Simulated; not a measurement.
**ZrNH+ (quartet): PBE, r2SCAN, PBE0, B3LYP, wB97M-V, B2PLYP, RPA-PBE over vertical gaps between states, def2-TZVPP**

Aim: run ZrNH+ (quartet) with these functionals over vertical gaps between states, and hold them against the top wave-function level at the same points.

The runs use an electronic-structure code, Gaussian basis; def2-TZVPP, all electrons in the functionals, frozen cores in the correlation of double hybrids and RPA.

Plan: PBE, r2SCAN, PBE0, B3LYP, wB97M-V, B2PLYP, RPA-PBE, at charge 1, quartet; charge 1, doublet; charge 1, sextet.

8 further runs of the same task are left out: 5 for a known fault of the program, 3 set aside as unsound or not needed.

## 1. The system

The geometry is a PBE0/def2-TZVP stationary point (not a proven minimum). No spin-orbit coupling is included. Elements past krypton take def2 core potentials.

3 atoms, charge 1, spin multiplicity 4.

Atoms are counted from 1 here; the program's logs count them from 0.

Bond lengths: Zr1–N2 1.930 Å, N2–H3 1.019 Å. Angles: Zr1–N2–H3 180.0°.

No dispersion term is added; wB97M-V holds VV10 nonlocal correlation. B3LYP takes the VWN-RPA correlation.

The geometry shown and the zero of energy belong to the point charge 1, quartet. The yardstick, UCCSD(T), and other wave-function levels (R restricted, U unrestricted, valence and pair active spaces) come from earlier runs.

## 2. PBE, charge 1, quartet

in.yaml

```yaml
crystal:
  periodic: [false, false, false]
  atoms:
    - {symbol: Zr, position_ang: [0.000000, 0.000000, 1.626338]}
    - {symbol: N, position_ang: [0.000000, 0.000000, -0.303487]}
    - {symbol: H, position_ang: [0.000000, 0.000000, -1.322851]}
basis:
  gaussian: {orbitals: def2-TZVPP}
total_charge: 1
magnetization: {spin_polarized: true, initial_magnetization: 3}
hamiltonian: {xc: {name: PBE}}
output: {orbitals: {seedname: orbitals}}
```

Command:

```bash
> dft run in.yaml --threads 2 --pin off --events-out ev --progress --plain --max-ram 24576MiB --backend cuda --devices 0, --max-vram 18GiB
```

Log:

```text
Functional definition: PBE
  name "PBE"
  cite "Perdew, Burke & Ernzerhof, Phys. Rev. Lett. 77, 3865 (1996) doi:10.1103/PhysRevLett.77.3865"
  parent pbe
  parameter kappa = 0.804
  parameter beta = 0.06672455060314922
  exchange = pbe_x(kappa = kappa, mu = beta*pi^2/3)
  correlation = pbe_c(beta = beta)
526 factors; their error is unknown
mean field evaluation 1: about -2751.2822 eV, gradient 7.1e1 eV
mean field evaluation 2: about -2589.6127 eV, gradient 1.2e2 eV
mean field evaluation 4: about -2769.7461 eV, gradient 3.0e1 eV
mean field evaluation 8: about -2775.1284 eV, gradient 1.0e0 eV
mean field evaluation 16: about -2775.1294 eV, gradient 3.9e-4 eV
mean field evaluation 32: about -2775.1534 eV, gradient 2.6e-5 eV
mean field evaluation 64: about -2775.1534 eV, gradient 6.9e-6 eV
mean field evaluation 96: about -2775.0788 eV, gradient 3.2e0 eV
mean field evaluation 128: about -2774.0579 eV, gradient 2.3e-4 eV
mean field evaluation 160: about -2773.9009 eV, gradient 5.7e0 eV
mean field evaluation 192: about -2774.0599 eV, gradient 8.5e-2 eV
mean field -2775.15336514 eV, -101.9850051023 hartree, gradient 6.9e-6 eV, S^2 3.752737; 13 other end points of the search recorded, 0 dependent functions left out
reference -2775.15340678 eV, -101.9850066325 hartree; 11, 8 occupied and 90, 93 virtual orbitals, 526 factors
Total energy: -2775.15340678 eV, -101.9850066325 hartree
```

It took 30 s on 1 × H100 (card shared with other runs) with 2 threads of AMD EPYC 7R13, shared host; peak host memory 0.78 GiB.

From the report: ⟨S²⟩ of the determinant 3.753 (pure quartet: 3.75).

## 3. PBE, charge 1, doublet

in.yaml, as its differences from that of step 2:

```diff
@@ -9,3 +9,3 @@
 total_charge: 1
-magnetization: {spin_polarized: true, initial_magnetization: 3}
+magnetization: {spin_polarized: true, initial_magnetization: 1}
 hamiltonian: {xc: {name: PBE}}
```

Same command.

Log:

```text
Functional definition: PBE
  name "PBE"
  cite "Perdew, Burke & Ernzerhof, Phys. Rev. Lett. 77, 3865 (1996) doi:10.1103/PhysRevLett.77.3865"
  parent pbe
  parameter kappa = 0.804
  parameter beta = 0.06672455060314922
  exchange = pbe_x(kappa = kappa, mu = beta*pi^2/3)
  correlation = pbe_c(beta = beta)
526 factors; their error is unknown
mean field evaluation 1: about -2730.8777 eV, gradient 1.0e2 eV
mean field evaluation 2: about -2390.6035 eV, gradient 1.5e2 eV
mean field evaluation 4: about -2771.6391 eV, gradient 3.6e1 eV
mean field evaluation 8: about -2776.8337 eV, gradient 6.8e0 eV
mean field evaluation 16: about -2777.0438 eV, gradient 8.9e-3 eV
mean field evaluation 32: about -2730.8777 eV, gradient 1.0e2 eV
mean field evaluation 64: about -2777.0438 eV, gradient 5.1e-3 eV
mean field evaluation 96: about -2771.4444 eV, gradient 2.1e1 eV
mean field -2777.04384216 eV, -102.0544788515 hartree, gradient 3.4e-6 eV, S^2 0.766381; 10 other end points of the search recorded, 0 dependent functions left out
reference -2777.04388458 eV, -102.0544804102 hartree; 10, 9 occupied and 91, 92 virtual orbitals, 526 factors
Total energy: -2777.04388458 eV, -102.0544804102 hartree
```

Run time: 13 s. Hardware: 1 × H100 (card shared with other runs) with 2 threads of AMD EPYC 7R13, shared host; peak host memory 0.78 GiB.

From the report: ⟨S²⟩ of the determinant 0.766 (pure doublet: 0.75).

From charge 1, quartet: -43.6 kcal/mol.

## 4. PBE, charge 1, sextet

in.yaml, as its differences from that of step 3:

```diff
@@ -9,3 +9,3 @@
 total_charge: 1
-magnetization: {spin_polarized: true, initial_magnetization: 1}
+magnetization: {spin_polarized: true, initial_magnetization: 5}
 hamiltonian: {xc: {name: PBE}}
```

Same command.

Log, cut to the lines that bear on the results:

```text
Functional definition: PBE
  name "PBE"
  cite "Perdew, Burke & Ernzerhof, Phys. Rev. Lett. 77, 3865 (1996) doi:10.1103/PhysRevLett.77.3865"
  parent pbe
[...]
526 factors; their error is unknown
[...]
mean field -2771.13760643 eV, -101.8374286916 hartree, gradient 6.2e-6 eV, S^2 8.755252; 19 other end points of the search recorded, 0 dependent functions left out
reference -2771.13765535 eV, -101.8374304896 hartree; 12, 7 occupied and 89, 94 virtual orbitals, 526 factors
Total energy: -2771.13765535 eV, -101.8374304896 hartree
```

Wall time 12 s (1 × H100 (card shared with other runs) with 2 threads of AMD EPYC 7R13, shared host); peak host memory 0.8 GiB.

From the report: ⟨S²⟩ of the determinant 8.755 (pure sextet: 8.75).

From charge 1, quartet: +92.6 kcal/mol.

## 5. r2SCAN, charge 1, quartet

in.yaml, as its differences from that of step 4:

```diff
@@ -9,4 +9,3 @@
 total_charge: 1
-magnetization: {spin_polarized: true, initial_magnetization: 5}
-hamiltonian: {xc: {name: PBE}}
-output: {orbitals: {seedname: orbitals}}
+magnetization: {spin_polarized: true, initial_magnetization: 3}
+hamiltonian: {xc: {name: r2SCAN}}
```

The command is unchanged.

Log, cut to the lines that bear on the results:

```text
Functional definition: r2SCAN
  name "r2SCAN"
  cite "Furness, Kaplan, Ning, Perdew & Sun, J. Phys. Chem. Lett. 11, 8208 (2020) doi:10.1021/acs.jpclett.0c02405"
  cite "Furness, Kaplan, Ning, Perdew & Sun, J. Phys. Chem. Lett. 11, 9248 (2020) doi:10.1021/acs.jpclett.0c03077"
  parent r2scan
[...]
526 factors; their error is unknown
[...]
mean field -2776.58424860 eV, -102.0375890997 hartree, gradient 1.1e-6 eV, S^2 3.755680; 16 other end points of the search recorded, 0 dependent functions left out
reference -2776.58426266 eV, -102.0375896162 hartree; 11, 8 occupied and 90, 93 virtual orbitals, 526 factors
Total energy: -2776.58426266 eV, -102.0375896162 hartree
```

It took 22 s on 1 × H100 (card shared with other runs) with 2 threads of AMD EPYC 7R13, shared host; peak host memory 0.82 GiB.

From the report: ⟨S²⟩ of the determinant 3.756 (pure quartet: 3.75).

## 6. r2SCAN, charge 1, doublet

in.yaml, as its differences from that of step 5:

```diff
@@ -9,3 +9,3 @@
 total_charge: 1
-magnetization: {spin_polarized: true, initial_magnetization: 3}
+magnetization: {spin_polarized: true, initial_magnetization: 1}
 hamiltonian: {xc: {name: r2SCAN}}
```

Same command.

Log, cut to the lines that bear on the results:

```text
Functional definition: r2SCAN
  name "r2SCAN"
  cite "Furness, Kaplan, Ning, Perdew & Sun, J. Phys. Chem. Lett. 11, 8208 (2020) doi:10.1021/acs.jpclett.0c02405"
  cite "Furness, Kaplan, Ning, Perdew & Sun, J. Phys. Chem. Lett. 11, 9248 (2020) doi:10.1021/acs.jpclett.0c03077"
  parent r2scan
[...]
526 factors; their error is unknown
[...]
mean field -2778.10199564 eV, -102.0933652746 hartree, gradient 2.7e-5 eV, S^2 0.801900; 10 other end points of the search recorded, 0 dependent functions left out
reference -2778.10201110 eV, -102.0933658426 hartree; 10, 9 occupied and 91, 92 virtual orbitals, 526 factors
Total energy: -2778.10201110 eV, -102.0933658426 hartree
```

Wall time 11 s (1 × H100 (card shared with other runs) with 2 threads of AMD EPYC 7R13, shared host); peak host memory 0.82 GiB.

From the report: ⟨S²⟩ of the determinant 0.802 (pure doublet: 0.75).

From charge 1, quartet: -35.0 kcal/mol.

## 7. r2SCAN, charge 1, sextet

in.yaml, as its differences from that of step 6:

```diff
@@ -9,3 +9,3 @@
 total_charge: 1
-magnetization: {spin_polarized: true, initial_magnetization: 1}
+magnetization: {spin_polarized: true, initial_magnetization: 5}
 hamiltonian: {xc: {name: r2SCAN}}
```

Same command.

Log, cut to the lines that bear on the results:

```text
Functional definition: r2SCAN
  name "r2SCAN"
  cite "Furness, Kaplan, Ning, Perdew & Sun, J. Phys. Chem. Lett. 11, 8208 (2020) doi:10.1021/acs.jpclett.0c02405"
  cite "Furness, Kaplan, Ning, Perdew & Sun, J. Phys. Chem. Lett. 11, 9248 (2020) doi:10.1021/acs.jpclett.0c03077"
  parent r2scan
[...]
526 factors; their error is unknown
[...]
mean field -2772.84198200 eV, -101.9000633387 hartree, gradient 2.2e-5 eV, S^2 8.759944; 20 other end points of the search recorded, 0 dependent functions left out
reference -2772.84199944 eV, -101.9000639796 hartree; 12, 7 occupied and 89, 94 virtual orbitals, 526 factors
Total energy: -2772.84199944 eV, -101.9000639796 hartree
```

Run time: 19 s. Hardware: 1 × H100 (card shared with other runs) with 2 threads of AMD EPYC 7R13, shared host; peak host memory 0.82 GiB.

From the report: ⟨S²⟩ of the determinant 8.760 (pure sextet: 8.75).

From charge 1, quartet: +86.3 kcal/mol.

## 8. PBE0, charge 1, quartet

in.yaml, as its differences from that of step 7:

```diff
@@ -9,3 +9,4 @@
 total_charge: 1
-magnetization: {spin_polarized: true, initial_magnetization: 5}
-hamiltonian: {xc: {name: r2SCAN}}
+magnetization: {spin_polarized: true, initial_magnetization: 3}
+hamiltonian: {xc: {name: PBE0}}
+output: {orbitals: {seedname: orbitals}}
```

Same command.

Log, cut to the lines that bear on the results:

```text
Functional definition: PBE0
  name "PBE0"
  cite "Adamo & Barone, J. Chem. Phys. 110, 6158 (1999) doi:10.1063/1.478522"
  cite "Perdew, Burke & Ernzerhof, Phys. Rev. Lett. 77, 3865 (1996) doi:10.1103/PhysRevLett.77.3865"
  parent pbe
[...]
604 factors; their error is unknown
[...]
mean field -2774.64705653 eV, -101.9663986043 hartree, gradient 3.7e-6 eV, S^2 3.753575; 9 other end points of the search recorded, 0 dependent functions left out
reference -2774.64708687 eV, -101.9663997191 hartree; 11, 8 occupied and 90, 93 virtual orbitals, 604 factors
Total energy: -2774.64708687 eV, -101.9663997191 hartree
```

Wall time 20 s (1 × H100 (card shared with other runs) with 2 threads of AMD EPYC 7R13, shared host); peak host memory 0.8 GiB.

From the report: ⟨S²⟩ of the determinant 3.754 (pure quartet: 3.75).

## 9. PBE0, charge 1, doublet

in.yaml, as its differences from that of step 8:

```diff
@@ -9,3 +9,3 @@
 total_charge: 1
-magnetization: {spin_polarized: true, initial_magnetization: 3}
+magnetization: {spin_polarized: true, initial_magnetization: 1}
 hamiltonian: {xc: {name: PBE0}}
```

Launched as before.

Log:

```text
Functional definition: PBE0
  name "PBE0"
  cite "Adamo & Barone, J. Chem. Phys. 110, 6158 (1999) doi:10.1063/1.478522"
  cite "Perdew, Burke & Ernzerhof, Phys. Rev. Lett. 77, 3865 (1996) doi:10.1103/PhysRevLett.77.3865"
  parent pbe
  parameter a = 0.25
  parameter kappa = 0.804
  parameter beta = 0.06672455060314922
  exchange = (1 - a)*pbe_x(kappa = kappa, mu = beta*pi^2/3) + a*exact_x
  correlation = pbe_c(beta = beta)
604 factors; their error is unknown
mean field evaluation 1: about -2739.1824 eV, gradient 9.0e1 eV
mean field evaluation 2: about -2406.2404 eV, gradient 1.7e2 eV
mean field evaluation 4: about -2774.7884 eV, gradient 1.5e1 eV
mean field evaluation 8: about -2775.8740 eV, gradient 5.8e-1 eV
mean field evaluation 16: about -2776.1519 eV, gradient 1.2e-1 eV
mean field evaluation 32: about -2774.9438 eV, gradient 8.3e0 eV
mean field -2776.17628656 eV, -102.0225967713 hartree, gradient 9.7e-6 eV, S^2 0.804044; 3 other end points of the search recorded, 0 dependent functions left out
reference -2776.17631576 eV, -102.0225978444 hartree; 10, 9 occupied and 91, 92 virtual orbitals, 604 factors
Total energy: -2776.17631576 eV, -102.0225978444 hartree
```

Run time: 6 s. Hardware: 1 × H100 (card shared with other runs) with 2 threads of AMD EPYC 7R13, shared host; peak host memory 0.8 GiB.

From the report: ⟨S²⟩ of the determinant 0.804 (pure doublet: 0.75).

From charge 1, quartet: -35.3 kcal/mol.

## 10. PBE0, charge 1, sextet

in.yaml, as its differences from that of step 9:

```diff
@@ -9,3 +9,3 @@
 total_charge: 1
-magnetization: {spin_polarized: true, initial_magnetization: 1}
+magnetization: {spin_polarized: true, initial_magnetization: 5}
 hamiltonian: {xc: {name: PBE0}}
```

Launched as before.

Log, cut to the lines that bear on the results:

```text
Functional definition: PBE0
  name "PBE0"
  cite "Adamo & Barone, J. Chem. Phys. 110, 6158 (1999) doi:10.1063/1.478522"
  cite "Perdew, Burke & Ernzerhof, Phys. Rev. Lett. 77, 3865 (1996) doi:10.1103/PhysRevLett.77.3865"
  parent pbe
[...]
604 factors; their error is unknown
[...]
mean field -2770.98117098 eV, -101.8316797951 hartree, gradient 9.8e-6 eV, S^2 8.757027; 10 other end points of the search recorded, 0 dependent functions left out
reference -2770.98120784 eV, -101.8316811494 hartree; 12, 7 occupied and 89, 94 virtual orbitals, 604 factors
Total energy: -2770.98120784 eV, -101.8316811494 hartree
```

It took 24 s on 1 × H100 (card shared with other runs) with 2 threads of AMD EPYC 7R13, shared host; peak host memory 0.81 GiB.

From the report: ⟨S²⟩ of the determinant 8.757 (pure sextet: 8.75).

From charge 1, quartet: +84.5 kcal/mol.

The fields below are evaluated on a grid from the run's orbitals.

Frontier orbitals at PBE0/def2-TZVPP (alpha spin), with the share of their density that lies nearest to each atom:

```
orbital  energy (eV)           lies on
   HOMO        -9.69          Zr1 95 %
   LUMO        -6.49  Zr1 90 %; N2 9 %
```

ELF in a plane through or near 3 of the atoms.

Ten even steps from ' ' (0.00) to '@' (1.00):
```
                                ..........              
                                ..----::::....          
                              ..::------::::..          
                                ..------::....          
                                ..------::....          
                  ......::::..  ..------::..            
              ::========++**==....==++++--..            
            ::**%%%%##**######==..**%%%%**==..          
          ..++%%@@@@@@##++**%%++--%%##**%%##==..        
          ..**@@@@@@@@##::..%%**==##::  ##%%**::        
          ..**@@@@@@@@##--::%%**==##..  ##@@**::        
          ..++%%@@@@@@%%==++%%++--##****%%%%==..        
            ::**##%%##**######==..**##%%##++::          
              ::========++**++..  --++++==--..          
                  ......::::..    ..--------::..        
                                  ::----==----::..      
                                ..::--======--::..      
                                ..----======--::        
                                ..::--------::..        
                                  ..::::::....          
```
The map spans 8.5 Å across and 5.2 Å up, centred on the molecule. Atoms in the plane (x, y in Å): Zr1 (1.6, 0.0), N2 (-0.3, 0.0), H3 (-1.3, 0.0).

On the surface of density 0.002 e/bohr³ the electrostatic potential runs from 4.91 to 10.87 V.

The spin density lies nearest to Zr1 56 %; N2 41 %.

## 11. B3LYP, charge 1, quartet

in.yaml, as its differences from that of step 10:

```diff
@@ -9,4 +9,3 @@
 total_charge: 1
-magnetization: {spin_polarized: true, initial_magnetization: 5}
-hamiltonian: {xc: {name: PBE0}}
-output: {orbitals: {seedname: orbitals}}
+magnetization: {spin_polarized: true, initial_magnetization: 3}
+hamiltonian: {xc: {name: B3LYP}}
```

Same command.

Log, cut to the lines that bear on the results:

```text
Functional definition: B3LYP
  name "B3LYP"
  cite "Stephens, Devlin, Chabalowski & Frisch, J. Phys. Chem. 98, 11623 (1994) doi:10.1021/j100096a001"
  cite "Becke, Phys. Rev. A 38, 3098 (1988) doi:10.1103/PhysRevA.38.3098"
  cite "Lee, Yang & Parr, Phys. Rev. B 37, 785 (1988) doi:10.1103/PhysRevB.37.785"
  cite "Vosko, Wilk & Nusair, Can. J. Phys. 58, 1200 (1980) doi:10.1139/p80-159"
[...]
560 factors; their error is unknown
[...]
mean field -2777.13018960 eV, -102.0576520615 hartree, gradient 2.0e-6 eV, S^2 3.752898; 9 other end points of the search recorded, 0 dependent functions left out
reference -2777.13038283 eV, -102.0576591624 hartree; 11, 8 occupied and 90, 93 virtual orbitals, 560 factors
Total energy: -2777.13038283 eV, -102.0576591624 hartree
```

It took 16 s on 1 × H100 (card shared with other runs) with 2 threads of AMD EPYC 7R13, shared host; peak host memory 0.8 GiB.

From the report: ⟨S²⟩ of the determinant 3.753 (pure quartet: 3.75).

## 12. B3LYP, charge 1, doublet

in.yaml, as its differences from that of step 11:

```diff
@@ -9,3 +9,3 @@
 total_charge: 1
-magnetization: {spin_polarized: true, initial_magnetization: 3}
+magnetization: {spin_polarized: true, initial_magnetization: 1}
 hamiltonian: {xc: {name: B3LYP}}
```

Same command.

Log, cut to the lines that bear on the results:

```text
Functional definition: B3LYP
  name "B3LYP"
  cite "Stephens, Devlin, Chabalowski & Frisch, J. Phys. Chem. 98, 11623 (1994) doi:10.1021/j100096a001"
  cite "Becke, Phys. Rev. A 38, 3098 (1988) doi:10.1103/PhysRevA.38.3098"
  cite "Lee, Yang & Parr, Phys. Rev. B 37, 785 (1988) doi:10.1103/PhysRevB.37.785"
  cite "Vosko, Wilk & Nusair, Can. J. Phys. 58, 1200 (1980) doi:10.1139/p80-159"
[...]
560 factors; their error is unknown
[...]
mean field -2778.74007170 eV, -102.1168141373 hartree, gradient 6.8e-6 eV, S^2 0.774767; 3 other end points of the search recorded, 0 dependent functions left out
reference -2778.74027627 eV, -102.1168216549 hartree; 10, 9 occupied and 91, 92 virtual orbitals, 560 factors
Total energy: -2778.74027627 eV, -102.1168216549 hartree
```

Wall time 6.5 s (1 × H100 (card shared with other runs) with 2 threads of AMD EPYC 7R13, shared host); peak host memory 0.8 GiB.

From the report: ⟨S²⟩ of the determinant 0.775 (pure doublet: 0.75).

From charge 1, quartet: -37.1 kcal/mol.

## 13. B3LYP, charge 1, sextet

in.yaml, as its differences from that of step 12:

```diff
@@ -9,3 +9,3 @@
 total_charge: 1
-magnetization: {spin_polarized: true, initial_magnetization: 1}
+magnetization: {spin_polarized: true, initial_magnetization: 5}
 hamiltonian: {xc: {name: B3LYP}}
```

Launched as before.

Log, cut to the lines that bear on the results:

```text
Functional definition: B3LYP
  name "B3LYP"
  cite "Stephens, Devlin, Chabalowski & Frisch, J. Phys. Chem. 98, 11623 (1994) doi:10.1021/j100096a001"
  cite "Becke, Phys. Rev. A 38, 3098 (1988) doi:10.1103/PhysRevA.38.3098"
  cite "Lee, Yang & Parr, Phys. Rev. B 37, 785 (1988) doi:10.1103/PhysRevB.37.785"
  cite "Vosko, Wilk & Nusair, Can. J. Phys. 58, 1200 (1980) doi:10.1139/p80-159"
[...]
560 factors; their error is unknown
[...]
mean field -2773.20756741 eV, -101.9134983546 hartree, gradient 2.0e-5 eV, S^2 8.755798; 13 other end points of the search recorded, 0 dependent functions left out
reference -2773.20777175 eV, -101.9135058641 hartree; 12, 7 occupied and 89, 94 virtual orbitals, 560 factors
Total energy: -2773.20777175 eV, -101.9135058641 hartree
```

Wall time 20 s (1 × H100 (card shared with other runs) with 2 threads of AMD EPYC 7R13, shared host); peak host memory 0.81 GiB.

From the report: ⟨S²⟩ of the determinant 8.756 (pure sextet: 8.75).

From charge 1, quartet: +90.5 kcal/mol.

## 14. wB97M-V, charge 1, quartet

in.yaml, as its differences from that of step 13:

```diff
@@ -9,3 +9,4 @@
 total_charge: 1
-magnetization: {spin_polarized: true, initial_magnetization: 5}
-hamiltonian: {xc: {name: B3LYP}}
+magnetization: {spin_polarized: true, initial_magnetization: 3}
+hamiltonian: {xc: {name: wB97M-V}}
+output: {orbitals: {seedname: orbitals}}
```

Launched as before.

Log, cut to the lines that bear on the results:

```text
Functional definition: wB97M-V
  name "wB97M-V"
  cite "Mardirossian & Head-Gordon, J. Chem. Phys. 144, 214110 (2016) doi:10.1063/1.4952647"
  cite "Becke, J. Chem. Phys. 107, 8554 (1997) doi:10.1063/1.475007"
  cite "Vydrov & Van Voorhis, J. Chem. Phys. 133, 244103 (2010) doi:10.1063/1.3521275"
  # Of w^i u^j: cxij and so on, Table III.
[...]
  gx(w, u) = 1 - cx + cx01*u + cx10*w
  gss(w, u) = css00 + css04*u^4 + css10*w + css20*w^2 + css43*w^4*u^3
  gos(w, u) = cos00 + cos10*w + (cos20 + cos21*u)*w^2 + (cos60 + cos61*u)*w^6
[...]
      + integral(e_c_pw_mod_opposite_spin*gos(b97_w_opposite, b97_u_opposite)) + vv10(b, c)
544 factors; their error is unknown
139 factors; integrals over basis functions are off by at most 1.2e-4 eV
[...]
mean field -2773.78600310 eV, -101.9347554744 hartree, gradient 8.2e-6 eV, S^2 3.753068; 7 other end points of the search recorded, 0 dependent functions left out
reference -2773.78604619 eV, -101.9347570577 hartree; 11, 8 occupied and 90, 93 virtual orbitals, 544 factors
Total energy: -2773.78604619 eV, -101.9347570577 hartree
```

Run time: 15 s. Hardware: 1 × H100 (card shared with other runs) with 2 threads of AMD EPYC 7R13, shared host; peak host memory 0.93 GiB.

From the report: ⟨S²⟩ of the determinant 3.753 (pure quartet: 3.75).

(Part 1 of 2 ends here.)
